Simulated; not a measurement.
**Hf3N2: how settings move the results**

Aim, for Hf3N2: see how the length of the Broyden history moves the results.

Method: DFT PBEsol, scalar-relativistic, plane waves, PAW.

2 further runs of the same task are left out: 1 that didn't finish, 1 set aside as unsound or not needed. Runs told in other sessions of the task aren't counted.

## (1) Starting point

It takes space group R3m (No. 160, trigonal). Conventional cell: a = 3.188 Å, b = 3.188 Å, c = 23.896 Å, α = 90.00°, β = 90.00°, γ = 120.00°. Hf (site symmetry 3m) is surrounded by 3 N at 2.26 Å. Hf (site symmetry 3m) is surrounded by 6 N at 2.28 to 2.32 Å. Hf (site symmetry 3m) is surrounded by 3 N at 2.24 Å. Around N (site symmetry 3m) lie 6 Hf at 2.26 to 2.28 Å. N (site symmetry 3m) has 6 Hf at 2.24 to 2.32 Å in its first shell of neighbours.

Coordinates:

```
Hf N
1.0
     1.59403    0.92031    7.96528
    -1.59403    0.92031    7.96528
     0.00000   -1.84063    7.96528
Hf N
3 2
Direct
  0.99907 0.99907 0.99907
  0.77692 0.77692 0.77692
  0.22289 0.22289 0.22289
  0.38752 0.38752 0.38752
  0.50250 0.50250 0.50250
```

The structure comes from the Materials Project (structure only); it is used as listed.

## (2) The base run, which the others are set against

Input file input.yaml:

```yaml
crystal:
  lattice:
    - [1.594030058, 0.9203136831, 7.9652816906]
    - [-1.594030058, 0.9203136831, 7.9652816906]
    - [0.0, -1.8406273662, 7.9652816906]
  atoms:
    - { symbol: Hf, position: [0.999074, 0.999074, 0.999074] }
    - { symbol: Hf, position: [0.776915, 0.776915, 0.776915] }
    - { symbol: Hf, position: [0.222894, 0.222894, 0.222894] }
    - { symbol: "N", position: [0.387516, 0.387516, 0.387516] }
    - { symbol: "N", position: [0.502501, 0.502501, 0.502501] }
basis:
  ecutwfc: 420
kpoints:
  mp_grid: { grid: [12, 12, 12] }
hamiltonian:
  xc: pbesol
scf:
  occupations: { method: gaussian, width: 0.1 }
output:
  forces: true
  stress: true
  eigenvalues: true
  populations: true
```


## (3) Length of the Broyden history: 2

input.yaml, as its differences from that of step 2:

```diff
@@ -19,2 +19,6 @@
   occupations: { method: gaussian, width: 0.1 }
+  mixing: { ndim: 2, algorithm: broyden }
+  max_iter: 120
+  lower_state_search: "off"
+  initial_density: { chi_scale: 0, normalization: atom }
 output:
@@ -23,2 +27 @@
   eigenvalues: true
-  populations: true
```

The run is started by

```sh
$ dft run input.yaml --threads 1 --pin off --max-ram 2560MiB --backend cpu --events-out ev --progress --plain --runs-dir out
```

Standard output (excerpt; [...] marks lines left out):

```text
Warning: RAYON_NUM_THREADS=1 ignored (pool sized by the plan → 1); use --threads N
[...]
Pseudopotentials: kind: paw
Pseudopotential: Hf, paw, valence charge 26, recommended cutoff 420 eV (normal), Hf.paw
Pseudopotential: N, paw, valence charge 5, recommended cutoff 420 eV (normal), N.paw
Functional definition: PBEsol
[...]
Crystal: 5 atoms, lattice volume = 70.111 Å³
Basis set: ecut = 420 eV, 1383 PW (Γ), FFT grids on a1−a3, a2−a3, a3, exchange–correlation on 48×48×120 points (8 copies of the dense FFT grid, shifted against one another)
Bands: 53, of which v1, the nominal top of the filled ones, is band 44 counted from 1 (43 counted from 0)
Symmetry: 6 space group operations
Space group: R3m (ITA 160), of the structure as read, at distance tolerance 4.1e-5 Å
k-points: 189 of 1728 (time reversal used)
[...]
SCF iter   1: F=—  HF=-47561.951799 eV  |F-HF|=—  |Δ(HF+E_count)|=         —  Δρ=1.19e-1  dr2=1.38e1  ethr=3.10e-3  ⟨swp⟩=4.0  Hψ=28470  notcnv=0  defer=31
[...]
SCF iter  13: F=-47558.398688 eV  HF=-47558.398688 eV  |F-HF|=5.38e-8  |Δ(HF+E_count)|=   3.54e-8  Δρ=1.32e-5  dr2=7.37e-8  ethr=1.14e-10  ⟨swp⟩=12.4  Hψ=49721  notcnv=0
[...]
SCF converged after 13 iterations
Stability not checked: this state was not tested for a lower state beside it, because the mixer in use, unlike msr1, does not test its closes by its own steps (another_mixer; see scf.mixing.algorithm and scf.lower_state_search)
Free energy (F): -47558.398688 eV
[...]
E sigma→0 (E₀):  -47558.391753 eV
Entropy (-TS):   -0.013869 eV (-2.774 meV/atom)
Fermi energy:    21.308058 eV
[...]
--- Forces (eV/Å), atoms counted from 1 ---
  atom   1  Hf     0.00000000    -0.00000000     0.22298303
  atom   2  Hf     0.00000000     0.00000000     0.02487869
  atom   3  Hf     0.00000000    -0.00000000    -0.28621368
  atom   4  N      0.00000000     0.00000000    -0.00331324
  atom   5  N      0.00000000     0.00000000     0.04169848
[...]
--- Stress (GPa, compression-positive) ---
       -5.773645       0.000000      -0.000000
        0.000000      -5.773645      -0.000000
       -0.000000      -0.000000      -6.887617
  P = ⅓ Tr σ = -6.1450 GPa (-61.450 kbar)
--- Band table (eV; the first three rows and the last of 189) ---
[...]
```

It took 2.4 min on 1 thread of Intel Xeon at 2.50GHz (Skylake/Cascade Lake), shared host; peak memory 0.69 GiB.

Read-out: -9511.6784 eV/atom at zero smearing, pressure -6.14 GPa, largest force 0.286 eV/Å and no gap on the mesh.

## (4) Length of the Broyden history set to 5

input.yaml, as its differences from that of step 3:

```diff
@@ -19,3 +19,3 @@
   occupations: { method: gaussian, width: 0.1 }
-  mixing: { ndim: 2, algorithm: broyden }
+  mixing: { ndim: 5, algorithm: broyden }
   max_iter: 120
```

The run is started by

```sh
$ dft run input.yaml --threads 1 --pin off --max-ram 2560MiB --backend cpu --events-out ev --progress --plain --runs-dir out
```

Standard output (excerpt; [...] marks lines left out):

```text
Warning: RAYON_NUM_THREADS=1 ignored (pool sized by the plan → 1); use --threads N
[...]
Pseudopotentials: kind: paw
Pseudopotential: Hf, paw, valence charge 26, recommended cutoff 420 eV (normal), Hf.paw
Pseudopotential: N, paw, valence charge 5, recommended cutoff 420 eV (normal), N.paw
Functional definition: PBEsol
[...]
Crystal: 5 atoms, lattice volume = 70.111 Å³
Basis set: ecut = 420 eV, 1383 PW (Γ), FFT grids on a1−a3, a2−a3, a3, exchange–correlation on 48×48×120 points (8 copies of the dense FFT grid, shifted against one another)
Bands: 53, of which v1, the nominal top of the filled ones, is band 44 counted from 1 (43 counted from 0)
Symmetry: 6 space group operations
Space group: R3m (ITA 160), of the structure as read, at distance tolerance 4.1e-5 Å
k-points: 189 of 1728 (time reversal used)
[...]
SCF converged after 12 iterations
Stability not checked: this state was not tested for a lower state beside it, because the mixer in use, unlike msr1, does not test its closes by its own steps (another_mixer; see scf.mixing.algorithm and scf.lower_state_search)
Free energy (F): -47558.398688 eV
[...]
E sigma→0 (E₀):  -47558.391753 eV
Entropy (-TS):   -0.013870 eV (-2.774 meV/atom)
Fermi energy:    21.308098 eV
[...]
--- Forces (eV/Å), atoms counted from 1 ---
  atom   1  Hf     0.00000000    -0.00000000     0.22300551
  atom   2  Hf     0.00000000     0.00000000     0.02485462
  atom   3  Hf     0.00000000    -0.00000000    -0.28621598
  atom   4  N      0.00000000     0.00000000    -0.00331023
  atom   5  N      0.00000000     0.00000000     0.04173063
[...]
--- Stress (GPa, compression-positive) ---
       -5.773275       0.000000      -0.000000
        0.000000      -5.773275      -0.000000
       -0.000000      -0.000000      -6.887095
  P = ⅓ Tr σ = -6.1445 GPa (-61.445 kbar)
--- Band table (eV; the first three rows and the last of 189) ---
[...]
```

It took 2.2 min on 1 thread of Intel Xeon at 2.50GHz (Skylake/Cascade Lake), shared host; peak memory 0.7 GiB.

Read-out: -9511.6784 eV/atom at zero smearing, pressure -6.14 GPa, largest force 0.286 eV/Å and no gap on the mesh.

## (5) Length of the Broyden history set to 8

input.yaml, as its differences from that of step 4:

```diff
@@ -19,3 +19,3 @@
   occupations: { method: gaussian, width: 0.1 }
-  mixing: { ndim: 5, algorithm: broyden }
+  mixing: { ndim: 8, algorithm: broyden }
   max_iter: 120
```

The run is started by

```sh
$ dft run input.yaml --threads 1 --pin off --max-ram 2560MiB --backend cpu --events-out ev --progress --plain --runs-dir out
```

Standard output (excerpt; [...] marks lines left out):

```text
Warning: RAYON_NUM_THREADS=1 ignored (pool sized by the plan → 1); use --threads N
[...]
Pseudopotentials: kind: paw
Pseudopotential: Hf, paw, valence charge 26, recommended cutoff 420 eV (normal), Hf.paw
Pseudopotential: N, paw, valence charge 5, recommended cutoff 420 eV (normal), N.paw
Functional definition: PBEsol
[...]
Crystal: 5 atoms, lattice volume = 70.111 Å³
Basis set: ecut = 420 eV, 1383 PW (Γ), FFT grids on a1−a3, a2−a3, a3, exchange–correlation on 48×48×120 points (8 copies of the dense FFT grid, shifted against one another)
Bands: 53, of which v1, the nominal top of the filled ones, is band 44 counted from 1 (43 counted from 0)
Symmetry: 6 space group operations
Space group: R3m (ITA 160), of the structure as read, at distance tolerance 4.1e-5 Å
k-points: 189 of 1728 (time reversal used)
[...]
SCF converged after 12 iterations
Stability not checked: this state was not tested for a lower state beside it, because the mixer in use, unlike msr1, does not test its closes by its own steps (another_mixer; see scf.mixing.algorithm and scf.lower_state_search)
Free energy (F): -47558.398688 eV
[...]
E sigma→0 (E₀):  -47558.391753 eV
Entropy (-TS):   -0.013869 eV (-2.774 meV/atom)
Fermi energy:    21.308034 eV
[...]
--- Forces (eV/Å), atoms counted from 1 ---
  atom   1  Hf     0.00000000    -0.00000000     0.22294520
  atom   2  Hf     0.00000000     0.00000000     0.02491521
  atom   3  Hf     0.00000000    -0.00000000    -0.28622824
  atom   4  N      0.00000000     0.00000000    -0.00338568
  atom   5  N      0.00000000     0.00000000     0.04176234
[...]
--- Stress (GPa, compression-positive) ---
       -5.773779       0.000000      -0.000000
        0.000000      -5.773779      -0.000000
       -0.000000      -0.000000      -6.887808
  P = ⅓ Tr σ = -6.1451 GPa (-61.451 kbar)
--- Band table (eV; the first three rows and the last of 189) ---
[...]
```

Run time: 2.1 min. Hardware: 1 thread of Intel Xeon at 2.50GHz (Skylake/Cascade Lake), shared host; peak memory 0.7 GiB.

This run gives -9511.6784 eV/atom at zero smearing, pressure -6.15 GPa, largest force 0.286 eV/Å and no gap on the mesh.

## (6) Length of the Broyden history: 16

input.yaml, as its differences from that of step 5:

```diff
@@ -19,3 +19,3 @@
   occupations: { method: gaussian, width: 0.1 }
-  mixing: { ndim: 8, algorithm: broyden }
+  mixing: { ndim: 16, algorithm: broyden }
   max_iter: 120
```

The run is started by

```sh
$ dft run input.yaml --threads 1 --pin off --max-ram 2560MiB --backend cpu --events-out ev --progress --plain --runs-dir out
```

Standard output (excerpt; [...] marks lines left out):

```text
Warning: RAYON_NUM_THREADS=1 ignored (pool sized by the plan → 1); use --threads N
[...]
Pseudopotentials: kind: paw
Pseudopotential: Hf, paw, valence charge 26, recommended cutoff 420 eV (normal), Hf.paw
Pseudopotential: N, paw, valence charge 5, recommended cutoff 420 eV (normal), N.paw
Functional definition: PBEsol
[...]
Crystal: 5 atoms, lattice volume = 70.111 Å³
Basis set: ecut = 420 eV, 1383 PW (Γ), FFT grids on a1−a3, a2−a3, a3, exchange–correlation on 48×48×120 points (8 copies of the dense FFT grid, shifted against one another)
Bands: 53, of which v1, the nominal top of the filled ones, is band 44 counted from 1 (43 counted from 0)
Symmetry: 6 space group operations
Space group: R3m (ITA 160), of the structure as read, at distance tolerance 4.1e-5 Å
k-points: 189 of 1728 (time reversal used)
[...]
SCF converged after 13 iterations
Stability not checked: this state was not tested for a lower state beside it, because the mixer in use, unlike msr1, does not test its closes by its own steps (another_mixer; see scf.mixing.algorithm and scf.lower_state_search)
Free energy (F): -47558.398688 eV
[...]
E sigma→0 (E₀):  -47558.391753 eV
Entropy (-TS):   -0.013869 eV (-2.774 meV/atom)
Fermi energy:    21.308025 eV
[...]
--- Forces (eV/Å), atoms counted from 1 ---
  atom   1  Hf     0.00000000    -0.00000000     0.22294822
  atom   2  Hf     0.00000000     0.00000000     0.02492073
  atom   3  Hf     0.00000000    -0.00000000    -0.28622663
  atom   4  N      0.00000000     0.00000000    -0.00338058
  atom   5  N      0.00000000     0.00000000     0.04174475
[...]
--- Stress (GPa, compression-positive) ---
       -5.773882       0.000000      -0.000000
        0.000000      -5.773882      -0.000000
       -0.000000      -0.000000      -6.887970
  P = ⅓ Tr σ = -6.1452 GPa (-61.452 kbar)
--- Band table (eV; the first three rows and the last of 189) ---
[...]
```

It took 2.1 min on 1 thread of Intel Xeon at 2.50GHz (Skylake/Cascade Lake), shared host; peak memory 0.7 GiB.

Result: -9511.6784 eV/atom at zero smearing, pressure -6.15 GPa, largest force 0.286 eV/Å and no gap on the mesh.

## (7) The sweep of the length of the Broyden history side by side

Each run starts from the atoms' densities, without the program's better default start. The mixer is switched to Broyden's for this series.

| length of the Broyden history | converged | SCF cycles | energy above the lowest (meV/atom) | CPU time |
| --- | --- | --- | --- | --- |
| 2 | yes | 13 | 0.00 | 2.4 min |
| 5 | yes | 12 | 0.00 | 2.2 min |
| 8 | yes | 12 | 0.00 | 2.1 min |
| 16 | yes | 13 | 0.00 | 2.1 min |

The times were taken beside other jobs on the same host; read them as orders of magnitude.

Residual dr2 (eV) at cycles 1, 3, 5 and 9:

| length of the Broyden history | 1 | 3 | 5 | 9 |
| --- | --- | --- | --- | --- |
| 2 | 1.4e+01 | 3.3e-01 | 4.7e-03 | 2.0e-05 |
| 5 | 1.4e+01 | 3.3e-01 | 6.9e-03 | 4.0e-05 |
| 8 | 1.4e+01 | 3.3e-01 | 6.9e-03 | 3.8e-05 |
| 16 | 1.4e+01 | 3.3e-01 | 6.9e-03 | 3.8e-05 |

## (8) Results

| quantity | value |
| --- | --- |
| fewest cycles, length of the Broyden history | 12 with 5 and 8 |

What this shows: Cycles by length of the Broyden history: 12 for 5 and 8, up to 13 for 2 and 16. A difference of one cycle can be an accident of the threshold. All converged runs end on the same energy: here the setting changes the path, not the answer. The runs treat Hf without spin-orbit coupling.
